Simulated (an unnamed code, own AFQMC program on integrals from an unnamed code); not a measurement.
# WH (quartet): quantum Monte Carlo beside coupled cluster at distance W1–H2 = 1.531 Å, def2-TZVP

Aim: compute WH (quartet) with auxiliary-field quantum Monte Carlo on the same integrals as coupled cluster, and set the energies side by side.

Program: unnamed code, Gaussian basis, and an in-house AFQMC program on its integrals; all values are calculated. Level of theory: def2-TZVP, frozen cores. These are calculated values, not measurements.

The runs, in order: PBE (unrestricted); r2SCAN (unrestricted); PBE0 (unrestricted); B3LYP (unrestricted); wB97M-V (unrestricted); B2PLYP (unrestricted); CCSD(T) on ROHF; CCSDT(Q) on ROHF; Phaseless AFQMC, CISD trial on ROHF; CCSD(T) on UHF; CCSDT(Q) on UHF; Phaseless AFQMC, CISD trial on UHF.

6 further runs of the same task are left out: 2 for a known fault of the program, 4 that didn't finish.

### 1 The system

The geometry derives from a PBE0/def2-TZVP stationary point (not a proven minimum). One bond is set to the value named and the two fragments are kept rigid. No spin-orbit coupling is included. Elements past krypton take def2 core potentials.

2 atoms, charge 0, spin multiplicity 4.

Atoms are counted from 1 here; the program's logs count them from 0.

Bond lengths: W1–H2 1.531 Å.

### 2 PBE (unrestricted)

Input file in.yaml:

```yaml
crystal:
  periodic: [false, false, false]
  atoms:
    - {symbol: W, position_ang: [0.000000, 0.000000, 0.000000]}
    - {symbol: H, position_ang: [0.000000, 0.000000, 1.531000]}
basis:
  gaussian: {orbitals: def2-TZVP}
magnetization: {spin_polarized: true, initial_magnetization: 3}
hamiltonian: {xc: {name: PBE}}
output: {orbitals: {seedname: orbitals}}
```

Command:

```
dft run in.yaml --threads 1 --pin off --events-out ev --progress --plain --max-ram 1382MiB
```

Standard output:

```text
Functional definition: PBE
  name "PBE"
  cite "Perdew, Burke & Ernzerhof, Phys. Rev. Lett. 77, 3865 (1996) doi:10.1103/PhysRevLett.77.3865"
  parent pbe
  parameter kappa = 0.804
  parameter beta = 0.06672455060314922
  exchange = pbe_x(kappa = kappa, mu = beta*pi^2/3)
  correlation = pbe_c(beta = beta)
368 factors; their error is unknown
mean field evaluation 1: about -1833.4237 eV, gradient 2.2e1 eV
mean field evaluation 2: about -1828.2763 eV, gradient 3.9e1 eV
mean field evaluation 4: about -1837.3810 eV, gradient 5.2e0 eV
mean field evaluation 8: about -1837.5747 eV, gradient 1.5e-1 eV
mean field evaluation 16: about -1837.7203 eV, gradient 1.3e0 eV
mean field evaluation 32: about -1837.7632 eV, gradient 2.4e-5 eV
mean field evaluation 64: about -1837.2406 eV, gradient 1.3e-1 eV
mean field evaluation 96: about -1837.0726 eV, gradient 4.7e0 eV
mean field evaluation 128: about -1837.5526 eV, gradient 1.3e0 eV
mean field evaluation 160: about -1837.6427 eV, gradient 6.4e-1 eV
mean field evaluation 192: about -1836.4462 eV, gradient 4.1e-1 eV
mean field evaluation 224: about -1836.5629 eV, gradient 4.6e0 eV
mean field evaluation 256: about -1837.6068 eV, gradient 1.1e0 eV
mean field -1837.76320434 eV, -67.5365520787 hartree, gradient 4.0e-6 eV, S^2 4.430066; 20 other end points of the search recorded, 0 dependent functions left out
reference -1837.76323699 eV, -67.5365532788 hartree; 9, 6 occupied and 37, 40 virtual orbitals, 368 factors
Total energy: -1837.76323699 eV, -67.5365532788 hartree
```

Wall time 17 s (1 thread of Arm Neoverse V2, shared host).

From the report: ⟨S²⟩ of the determinant 4.430 (pure quartet: 3.75). The determinant is far from a pure spin state, so its energy mixes those of several spin states (harmless only where they are near-degenerate, as at dissociation).

### 3 r2SCAN (unrestricted)

Edit in.yaml of step 2 so:

```diff
@@ -8,3 +8,2 @@
 magnetization: {spin_polarized: true, initial_magnetization: 3}
-hamiltonian: {xc: {name: PBE}}
-output: {orbitals: {seedname: orbitals}}
+hamiltonian: {xc: {name: r2SCAN}}
```

Launched as before.

Standard output, cut to the lines that bear on the results:

```text
Functional definition: r2SCAN
  name "r2SCAN"
  cite "Furness, Kaplan, Ning, Perdew & Sun, J. Phys. Chem. Lett. 11, 8208 (2020) doi:10.1021/acs.jpclett.0c02405"
  cite "Furness, Kaplan, Ning, Perdew & Sun, J. Phys. Chem. Lett. 11, 9248 (2020) doi:10.1021/acs.jpclett.0c03077"
  parent r2scan
[...]
368 factors; their error is unknown
[...]
mean field -1837.98154326 eV, -67.5445758862 hartree, gradient 6.4e-6 eV, S^2 4.565012; 13 other end points of the search recorded, 0 dependent functions left out
reference -1837.98156142 eV, -67.5445765536 hartree; 9, 6 occupied and 37, 40 virtual orbitals, 368 factors
Total energy: -1837.98156142 eV, -67.5445765536 hartree
```

Wall time 32 s (1 thread of Arm Neoverse V2, shared host).

From the report: ⟨S²⟩ of the determinant 4.565 (pure quartet: 3.75). The determinant is far from a pure spin state, so its energy mixes those of several spin states (harmless only where they are near-degenerate, as at dissociation).

### 4 PBE0 (unrestricted)

Edit in.yaml of step 3 so:

```diff
@@ -8,2 +8,3 @@
 magnetization: {spin_polarized: true, initial_magnetization: 3}
-hamiltonian: {xc: {name: r2SCAN}}
+hamiltonian: {xc: {name: PBE0}}
+output: {orbitals: {seedname: orbitals}}
```

Launched as before.

Standard output, cut to the lines that bear on the results:

```text
Functional definition: PBE0
  name "PBE0"
  cite "Adamo & Barone, J. Chem. Phys. 110, 6158 (1999) doi:10.1063/1.478522"
  cite "Perdew, Burke & Ernzerhof, Phys. Rev. Lett. 77, 3865 (1996) doi:10.1103/PhysRevLett.77.3865"
  parent pbe
[...]
444 factors; their error is unknown
[...]
mean field -1836.61486678 eV, -67.4943514519 hartree, gradient 4.5e-6 eV, S^2 4.438087; 13 other end points of the search recorded, 0 dependent functions left out
reference -1836.61489135 eV, -67.4943523549 hartree; 9, 6 occupied and 37, 40 virtual orbitals, 444 factors
Total energy: -1836.61489135 eV, -67.4943523549 hartree
```

Wall time 7.5 s (1 thread of Arm Neoverse V2, shared host).

From the report: ⟨S²⟩ of the determinant 4.438 (pure quartet: 3.75). The determinant is far from a pure spin state, so its energy mixes those of several spin states (harmless only where they are near-degenerate, as at dissociation).

### 5 B3LYP (unrestricted)

Edit in.yaml of step 4 so:

```diff
@@ -8,3 +8,2 @@
 magnetization: {spin_polarized: true, initial_magnetization: 3}
-hamiltonian: {xc: {name: PBE0}}
-output: {orbitals: {seedname: orbitals}}
+hamiltonian: {xc: {name: B3LYP}}
```

Same command.

Standard output, cut to the lines that bear on the results:

```text
Functional definition: B3LYP
  name "B3LYP"
  cite "Stephens, Devlin, Chabalowski & Frisch, J. Phys. Chem. 98, 11623 (1994) doi:10.1021/j100096a001"
  cite "Becke, Phys. Rev. A 38, 3098 (1988) doi:10.1103/PhysRevA.38.3098"
  cite "Lee, Yang & Parr, Phys. Rev. B 37, 785 (1988) doi:10.1103/PhysRevB.37.785"
  cite "Vosko, Wilk & Nusair, Can. J. Phys. 58, 1200 (1980) doi:10.1139/p80-159"
[...]
437 factors; their error is unknown
[...]
mean field -1837.70592710 eV, -67.5344471793 hartree, gradient 3.2e-6 eV, S^2 4.238981; 10 other end points of the search recorded, 0 dependent functions left out
reference -1837.70609934 eV, -67.5344535090 hartree; 9, 6 occupied and 37, 40 virtual orbitals, 437 factors
Total energy: -1837.70609934 eV, -67.5344535090 hartree
```

Wall time 6.5 s (1 thread of Arm Neoverse V2, shared host).

From the report: ⟨S²⟩ of the determinant 4.239 (pure quartet: 3.75).

### 6 wB97M-V (unrestricted)

Edit in.yaml of step 5 so:

```diff
@@ -8,2 +8,3 @@
 magnetization: {spin_polarized: true, initial_magnetization: 3}
-hamiltonian: {xc: {name: B3LYP}}
+hamiltonian: {xc: {name: wB97M-V}}
+output: {orbitals: {seedname: orbitals}}
```

The command is unchanged.

Standard output, cut to the lines that bear on the results:

```text
Functional definition: wB97M-V
  name "wB97M-V"
  cite "Mardirossian & Head-Gordon, J. Chem. Phys. 144, 214110 (2016) doi:10.1063/1.4952647"
  cite "Becke, J. Chem. Phys. 107, 8554 (1997) doi:10.1063/1.475007"
  cite "Vydrov & Van Voorhis, J. Chem. Phys. 133, 244103 (2010) doi:10.1063/1.3521275"
  # Of w^i u^j: cxij and so on, Table III.
[...]
  gx(w, u) = 1 - cx + cx01*u + cx10*w
  gss(w, u) = css00 + css04*u^4 + css10*w + css20*w^2 + css43*w^4*u^3
  gos(w, u) = cos00 + cos10*w + (cos20 + cos21*u)*w^2 + (cos60 + cos61*u)*w^6
[...]
      + integral(e_c_pw_mod_opposite_spin*gos(b97_w_opposite, b97_u_opposite)) + vv10(b, c)
412 factors; their error is unknown
96 factors; integrals over basis functions are off by at most 2.7e-5 eV
[...]
mean field -1834.27703880 eV, -67.4084378582 hartree, gradient 2.6e-6 eV, S^2 4.103422; 11 other end points of the search recorded, 0 dependent functions left out
reference -1834.27707590 eV, -67.4084392218 hartree; 9, 6 occupied and 37, 40 virtual orbitals, 412 factors
Total energy: -1834.27707590 eV, -67.4084392218 hartree
```

Wall time 26 s (1 thread of Arm Neoverse V2, shared host).

From the report: ⟨S²⟩ of the determinant 4.103 (pure quartet: 3.75).

### 7 B2PLYP (unrestricted)

Edit in.yaml of step 6 so:

```diff
@@ -8,3 +8,3 @@
 magnetization: {spin_polarized: true, initial_magnetization: 3}
-hamiltonian: {xc: {name: wB97M-V}}
-output: {orbitals: {seedname: orbitals}}
+hamiltonian: {xc: {name: B2PLYP}}
+correlation: {electrons: outside_noble_gas}
```

The command is unchanged.

Standard output, cut to the lines that bear on the results:

```text
Functional definition: B2PLYP
  name "B2PLYP"
  cite "Grimme, J. Chem. Phys. 124, 034108 (2006) doi:10.1063/1.2148954"
  cite "Becke, Phys. Rev. A 38, 3098 (1988) doi:10.1103/PhysRevA.38.3098"
  cite "Lee, Yang & Parr, Phys. Rev. B 37, 785 (1988) doi:10.1103/PhysRevB.37.785"
[...]
422 factors; integrals over basis functions are off by at most 1.0e-3 eV
[...]
mean field -1830.28347602 eV, -67.2616771331 hartree, gradient 6.8e-6 eV, S^2 4.297117; 12 other end points of the search recorded, 0 dependent functions left out
4 core orbitals not correlated: weight in the atoms' cores, before any rotation towards them, 0.999 or more for the frozen orbitals, at most 0.001 for the correlated occupied ones
reference -1830.28358356 eV, -67.2616810852 hartree; 5, 2 occupied and 37, 40 virtual orbitals, 422 factors
second order -3.73377502 eV of doubles, -0.00000000 eV of singles
Total energy: -1831.29170282 eV, -67.2987287845 hartree
```

It took 9.5 s on 1 thread of Arm Neoverse V2, shared host.

From the report: ⟨S²⟩ of the determinant 4.297 (pure quartet: 3.75). The determinant is far from a pure spin state, so its energy mixes those of several spin states (harmless only where they are near-degenerate, as at dissociation).

### 8 CCSD(T) on ROHF

Input file in.yaml:

```yaml
crystal:
  periodic: [false, false, false]
  atoms:
    - {symbol: W, position_ang: [0.000000, 0.000000, 0.000000]}
    - {symbol: H, position_ang: [0.000000, 0.000000, 1.531000]}
basis:
  gaussian: {orbitals: def2-TZVP}
magnetization: {spin_polarized: false, initial_magnetization: 3}
correlation: {method: ccsd_t, electrons: outside_noble_gas, hamiltonian_folder: ham}
```

Launched as before.

Standard output, cut to the lines that bear on the results:

```text
Functional definition: HF
  name "HF"
  cite "Fock, Z. Phys. 61, 126 (1930) doi:10.1007/BF01340294"
  parent pbe
[...]
422 factors; integrals over basis functions are off by at most 1.0e-3 eV
[...]
mean field -1818.82614747 eV, -66.8406280748 hartree, gradient 2.2e-6 eV, S^2 3.750000; 28 other end points of the search recorded, 0 dependent functions left out
[...]
determinant -1818.82614747 eV, -66.8406280748 hartree, with singles and doubles -1822.52681551 eV, -66.9766251169 hartree
determinant -1818.50743006 eV, -66.8289154260 hartree, with singles and doubles -1822.24212772 eV, -66.9661630335 hartree
determinant -1817.69191885 eV, -66.7989459419 hartree, with singles and doubles -1821.20366888 eV, -66.9280003752 hartree
determinant -1817.60778863 eV, -66.7958542135 hartree, with singles and doubles -1821.03060693 eV, -66.9216404658 hartree
[...]
determinant -1815.59878506 eV, -66.7220246938 hartree, with singles and doubles -1818.92475809 eV, -66.8442519482 hartree
determinant -1818.82614747 eV, -66.8406280748 hartree, with singles and doubles -1822.53106978 eV, -66.9767814583 hartree
determinant -1818.50743006 eV, -66.8289154260 hartree, with singles and doubles -1822.24776663 eV, -66.9663702599 hartree
unrestricted determinant -1819.25295782 eV, -66.8563130659 hartree, S^2 4.4810
4 core orbitals not correlated: weight in the atoms' cores, before any rotation towards them, 0.998 or more for the frozen orbitals, at most 0.001 for the correlated occupied ones
reference -1818.82614747 eV, -66.8406280748 hartree; 5, 2 occupied and 37, 40 virtual orbitals, 422 factors
second order -3.11352398 eV of doubles, -0.03879965 eV of singles
cycle   1  -3.70492206 eV  change    2.5e-7 eV  update   5.1e-6
perturbative correction -0.16589022 eV, -0.0060963533 hartree
Total energy: -1822.69695975 eV, -66.9828778024 hartree
```

It took 9 s on 1 thread of Arm Neoverse V2, shared host.

From the report: correlation -3.8708 eV; T1 0.033; largest double amplitude 0.14.

This run also writes the integrals to the folder ham.

### 9 CCSDT(Q) on ROHF

Edit in.yaml of step 8 so:

```diff
@@ -8,2 +8,2 @@
 magnetization: {spin_polarized: false, initial_magnetization: 3}
-correlation: {method: ccsd_t, electrons: outside_noble_gas, hamiltonian_folder: ham}
+correlation: {method: ccsdt_q, electrons: outside_noble_gas}
```

Same command.

Standard output, cut to the lines that bear on the results:

```text
Functional definition: HF
  name "HF"
  cite "Fock, Z. Phys. 61, 126 (1930) doi:10.1007/BF01340294"
  parent pbe
[...]
683 factors; integrals over basis functions are off by at most 2.4e-7 eV
[...]
mean field -1818.82615483 eV, -66.8406283454 hartree, gradient 2.2e-6 eV, S^2 3.750000; 28 other end points of the search recorded, 0 dependent functions left out
[...]
determinant -1818.82615483 eV, -66.8406283454 hartree, with singles and doubles -1822.52682689 eV, -66.9766255352 hartree
determinant -1818.50743694 eV, -66.8289156790 hartree, with singles and doubles -1822.24214056 eV, -66.9661635056 hartree
determinant -1817.69192700 eV, -66.7989462415 hartree, with singles and doubles -1821.20368228 eV, -66.9280008677 hartree
determinant -1817.60779723 eV, -66.7958545294 hartree, with singles and doubles -1821.03062311 eV, -66.9216410604 hartree
[...]
determinant -1815.59879398 eV, -66.7220250217 hartree, with singles and doubles -1818.92477759 eV, -66.8442526648 hartree
determinant -1818.82615483 eV, -66.8406283454 hartree, with singles and doubles -1822.53108099 eV, -66.9767818704 hartree
determinant -1818.50743694 eV, -66.8289156790 hartree, with singles and doubles -1822.24777955 eV, -66.9663707346 hartree
[...]
unrestricted determinant -1819.25296527 eV, -66.8563133399 hartree, S^2 4.4810
4 core orbitals not correlated: weight in the atoms' cores, before any rotation towards them, 0.998 or more for the frozen orbitals, at most 0.001 for the correlated occupied ones
reference -1818.82615483 eV, -66.8406283454 hartree; 5, 2 occupied and 37, 40 virtual orbitals, 683 factors
second order -3.11353800 eV of doubles, -0.03879942 eV of singles
cycle   1  -3.46932620 eV  change   -3.2e-1 eV  update   7.9e-2
[...]
cycle  28  -3.92690269 eV  change    2.3e-7 eV  update   4.4e-7
perturbative correction -0.01174273 eV, -0.0004315373 hartree
Total energy: -1822.76480024 eV, -66.9853708946 hartree
```

Wall time 27 s (1 thread of Arm Neoverse V2, shared host); peak memory 0.25 GiB.

From the report: correlation -3.9386 eV; T1 0.033; largest double amplitude 0.21.

### 10 Phaseless AFQMC, CISD trial on ROHF

It reads the integrals that the CCSD(T) run on this determinant wrote.

Command:

```
afqmc ham --method phaseless --trial cisd --walkers 60 --populations 1 --least-time 40 --time-step 0.005 --steps-per-block 50 --equilibration-blocks 40 --max-blocks 300 --target-error 0.00032 --factor-cut 1e-05 --start spin_pure --seed 6624 --release-times 0.24,0.6,1.2,2,3,4.2 --release-step 0.04 --release-every 4 --taylor-order 6
```

Standard output:

```text
orbitals 42  electrons 5 2  factors 329 of 422
reference energy -66.84062807 Eh
CCSD correlation -0.13615349 Eh in 16 cycles, weight of the determinant in the CISD state 0.8757
energy of the start -66.976781 Eh
 block  time / (1/Eh)  mean weight  energy / Eh
     1     0.250  0.9997  -66.976098
     2     0.500  1.0004  -66.976702
     3     0.750  1.0013  -66.978012
     4     1.000  1.0010  -66.977698
     5     1.250  0.9999  -66.979058
     6     1.500  0.9999  -66.979494
     7     1.750  0.9995  -66.981058
     8     2.000  1.0017  -66.981496
     9     2.250  0.9999  -66.980442
    10     2.500  0.9997  -66.979926
    11     2.750  0.9987  -66.979730
    16     4.000  0.9990  -66.982417
    21     5.250  1.0003  -66.986492
    26     6.500  1.0014  -66.986620
    31     7.750  1.0003  -66.983109
    36     9.000  0.9999  -66.981852
    41    10.250  0.9994  -66.983098
    46    11.500  1.0006  -66.984008
    51    12.750  1.0003  -66.981754
    56    14.000  1.0000  -66.984407
    61    15.250  0.9993  -66.980260
    66    16.500  0.9993  -66.983574
    71    17.750  1.0011  -66.982655
    76    19.000  0.9997  -66.984541
    81    20.250  1.0010  -66.979644
    86    21.500  1.0027  -66.983214
    91    22.750  1.0003  -66.980719
    96    24.000  1.0019  -66.978922
   101    25.250  0.9991  -66.980684
   106    26.500  0.9995  -66.982032
   111    27.750  1.0037  -66.983385
   116    29.000  1.0009  -66.989466
   121    30.250  1.0021  -66.988055
   126    31.500  1.0002  -66.981125
   131    32.750  1.0011  -66.981058
   136    34.000  1.0011  -66.981173
   141    35.250  0.9988  -66.979147
   146    36.500  1.0003  -66.983996
   151    37.750  0.9993  -66.978721
   156    39.000  1.0006  -66.986504
   161    40.250  1.0000  -66.978651
   166    41.500  1.0021  -66.988285
   171    42.750  1.0000  -66.981850
   176    44.000  1.0020  -66.982021
   181    45.250  0.9993  -66.980732
   186    46.500  1.0001  -66.983179
   191    47.750  0.9985  -66.979334
   196    49.000  0.9994  -66.980161
blocks merged  error / Eh  count
     1  0.000230  160
     2  0.000280  80
     4  0.000299  40
     8  0.000306  20
    16  0.000317  10
released: time / (1/Eh)  energy / Eh  error  mean overlap
  0.24  -66.982817  0.000445  1.0059
  0.60  -66.983828  0.000700  0.9880
  1.20  -66.984265  0.000515  0.9866
  2.00  -66.983830  0.000626  0.9917
  3.00  -66.984260  0.000665  0.9644
  4.20  -66.982920  0.001135  0.9889
energy -66.982619 +/- 0.000306 Eh
```

Hardware: 1 thread of Arm Neoverse V2, shared host.

Energy -1822.6899 ± 0.0083 eV. Caveats: constraint bias not in the error.

### 11 CCSD(T) on UHF

Input file in.yaml:

```yaml
crystal:
  periodic: [false, false, false]
  atoms:
    - {symbol: W, position_ang: [0.000000, 0.000000, 0.000000]}
    - {symbol: H, position_ang: [0.000000, 0.000000, 1.531000]}
basis:
  gaussian: {orbitals: def2-TZVP}
magnetization: {spin_polarized: true, initial_magnetization: 3}
correlation: {method: ccsd_t, electrons: outside_noble_gas, hamiltonian_folder: ham}
```

Command:

```
dft run in.yaml --threads 1 --pin off --events-out ev --progress --plain --max-ram 1382MiB
```

Standard output, cut to the lines that bear on the results:

```text
Functional definition: HF
  name "HF"
  cite "Fock, Z. Phys. 61, 126 (1930) doi:10.1007/BF01340294"
  parent pbe
[...]
422 factors; integrals over basis functions are off by at most 1.0e-3 eV
[...]
mean field -1819.25295782 eV, -66.8563130659 hartree, gradient 2.8e-6 eV, S^2 4.480997; 31 other end points of the search recorded, 0 dependent functions left out
determinant -1819.25295782 eV, -66.8563130659 hartree, with singles and doubles -1822.67763405 eV, -66.9821675962 hartree
determinant -1819.23468025 eV, -66.8556413778 hartree, with singles and doubles -1822.70488249 eV, -66.9831689578 hartree
determinant -1819.05317175 eV, -66.8489710635 hartree, with singles and doubles -1822.64415623 eV, -66.9809373087 hartree
determinant -1818.90776840 eV, -66.8436275887 hartree, with singles and doubles -1822.30687060 eV, -66.9685422907 hartree
[...]
determinant -1817.44119915 eV, -66.7897321627 hartree, with singles and doubles -1820.65071178 eV, -66.9076795766 hartree
determinant -1816.62866250 eV, -66.7598719916 hartree, with singles and doubles -1819.56518765 eV, -66.8677873005 hartree
determinant -1816.58383481 eV, -66.7582246046 hartree, with singles and doubles -1819.52794053 eV, -66.8664184942 hartree
4 core orbitals not correlated: weight in the atoms' cores, before any rotation towards them, 0.998 or more for the frozen orbitals, at most 0.001 for the correlated occupied ones
reference -1819.23468025 eV, -66.8556413778 hartree; 5, 2 occupied and 37, 40 virtual orbitals, 422 factors
second order -2.87330790 eV of doubles, -0.00000000 eV of singles
cycle   1  -3.53972669 eV  change   -5.4e-7 eV  update   3.1e-6
perturbative correction -0.30496452 eV, -0.0112072395 hartree
WARN: the results are in doubt because among natural orbitals the method converges to other amplitudes
Total energy: -1823.07937147 eV, -66.9969311738 hartree
In doubt: among natural orbitals the method converges to other amplitudes
```

It took 16 s on 1 thread of Arm Neoverse V2, shared host.

From the report: ⟨S²⟩ of the determinant 4.438 (pure quartet: 3.75); correlation -3.8447 eV; T1 0.054; largest double amplitude 0.21. The determinant is far from a pure spin state, so its energy mixes those of several spin states (harmless only where they are near-degenerate, as at dissociation). The program marks this result as in doubt; its last lines say why.

This run also writes the integrals to the folder ham.

[end of part 1 of 2]
